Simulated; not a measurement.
# Mo3Se4: the cost of one run

Program: an electronic-structure code. Level of theory: DFT, PBE, plane-wave PAW, default files, scalar-relativistic, frozen cores, as far as a step names no other. These are calculated values, not measurements.

## Step 1: The starting structure

Symmetry: R-3, No. 148, trigonal system. The conventional cell has a = 9.545 Å, b = 9.545 Å, c = 11.210 Å, α = 90.00°, β = 90.00°, γ = 120.00°. Mo (site symmetry 1) is surrounded by 5 Se at 2.55 to 2.60 Å and 4 Mo at 2.68 to 2.84 Å. Se (site symmetry 1) has 4 Mo at 2.55 to 2.60 Å as nearest neighbours. Se (site symmetry 3) is surrounded by 3 Mo at 2.55 Å.

Structure file:

```
CELL_PARAMETERS angstrom
4.77250 2.75540 3.73667
-4.77250 2.75540 3.73667
0.00000 -5.51081 3.73667
ATOMIC_POSITIONS crystal
Mo 0.22300 0.41290 0.54610
Mo 0.54610 0.22300 0.41290
Mo 0.41290 0.54610 0.22300
Mo 0.77700 0.58710 0.45390
Mo 0.45390 0.77700 0.58710
Mo 0.58710 0.45390 0.77700
Se 0.37920 0.12740 0.74470
Se 0.74470 0.37920 0.12740
Se 0.12740 0.74470 0.37920
Se 0.62080 0.87260 0.25530
Se 0.25530 0.62080 0.87260
Se 0.87260 0.25530 0.62080
Se 0.21370 0.21370 0.21370
Se 0.78630 0.78630 0.78630
```

The earlier run gave: no gap over 0.1 eV on the mesh, largest force 0.159 eV/Å, pressure 2.5 GPa.

Site by site (atoms counted from 1):

| site | atoms | first shell | V_zz (10²¹ V/m²) | η | C_Q (MHz) |
| --- | --- | --- | --- | --- | --- |
| Mo | 1, 2, 3, 4, … | 5 Se at 2.55–2.60 Å | 2.85 | 0.75 | -1.51 (⁹⁵Mo) |
| Se7 | 7, 8, 9, 10, … | 4 Mo at 2.55–2.60 Å | -8.28 | 0.76 | – |
| Se13 | 13, 14 | 3 Mo at 2.55 Å | -3.30 | 0.00 | – |

Conventions: |V_zz| ≥ |V_yy| ≥ |V_xx|, η = (V_xx − V_yy)/V_zz, C_Q = eQV_zz/h. Q values from Pyykkö, Mol. Phys. 116, 1328 (2018). A dash under C_Q marks elements without a common quadrupolar isotope.

## Step 2: Z stretched by +2 %, ions relaxed

Contents of input.yaml:

```yaml
crystal:
  lattice:
    - [4.7724994633, 2.7554038498, 3.8114034]
    - [-4.7724994633, 2.7554038498, 3.8114034]
    - [0.0, -5.5108076996, 3.8114034]
  atoms:
    - { symbol: Mo, position: [0.2232559648, 0.4139637833, 0.5460400172] }
    - { symbol: Mo, position: [0.5460400172, 0.2232559648, 0.4139637833] }
    - { symbol: Mo, position: [0.4139637833, 0.5460400172, 0.2232559648] }
    - { symbol: Mo, position: [0.7767440352, 0.5860362167, 0.4539599828] }
    - { symbol: Mo, position: [0.4539599828, 0.7767440352, 0.5860362167] }
    - { symbol: Mo, position: [0.5860362167, 0.4539599828, 0.7767440352] }
    - { symbol: Se, position: [0.379542308, 0.1271124008, 0.7475322152] }
    - { symbol: Se, position: [0.7475322152, 0.379542308, 0.1271124008] }
    - { symbol: Se, position: [0.1271124008, 0.7475322152, 0.379542308] }
    - { symbol: Se, position: [0.620457692, 0.8728875992, 0.2524677848] }
    - { symbol: Se, position: [0.2524677848, 0.620457692, 0.8728875992] }
    - { symbol: Se, position: [0.8728875992, 0.2524677848, 0.620457692] }
    - { symbol: Se, position: [0.2137882949, 0.2137882949, 0.2137882949] }
    - { symbol: Se, position: [0.7862117051, 0.7862117051, 0.7862117051] }
kpoints:
  mp_grid: { grid: [6, 6, 6] }
scf:
  occupations: { method: fermi_dirac, width: 0.05 }
hamiltonian:
  xc: pbe
  pseudopotentials: { kind: paw, frozen_core: stored }
output:
  forces: true
  stress: true
  populations: true
  efg: { quadrupole_moments_barn: { Mo: -0.022 } }
  write_density: true
  write_potential: true
  elf: true
  volumetric_format: npy
relax:
  f_tol: 0.02
  max_steps: 60
```

Launch:

```console
dft run input.yaml --threads 4 --pin off --max-ram 8192MiB --backend cpu --events-out ev --progress --plain --runs-dir out
```

Q: Estimate wall time and peak memory on 4 threads of Intel Xeon Platinum 8488C (Sapphire Rapids), shared host.

About 59 s, with a peak of 2 GiB.
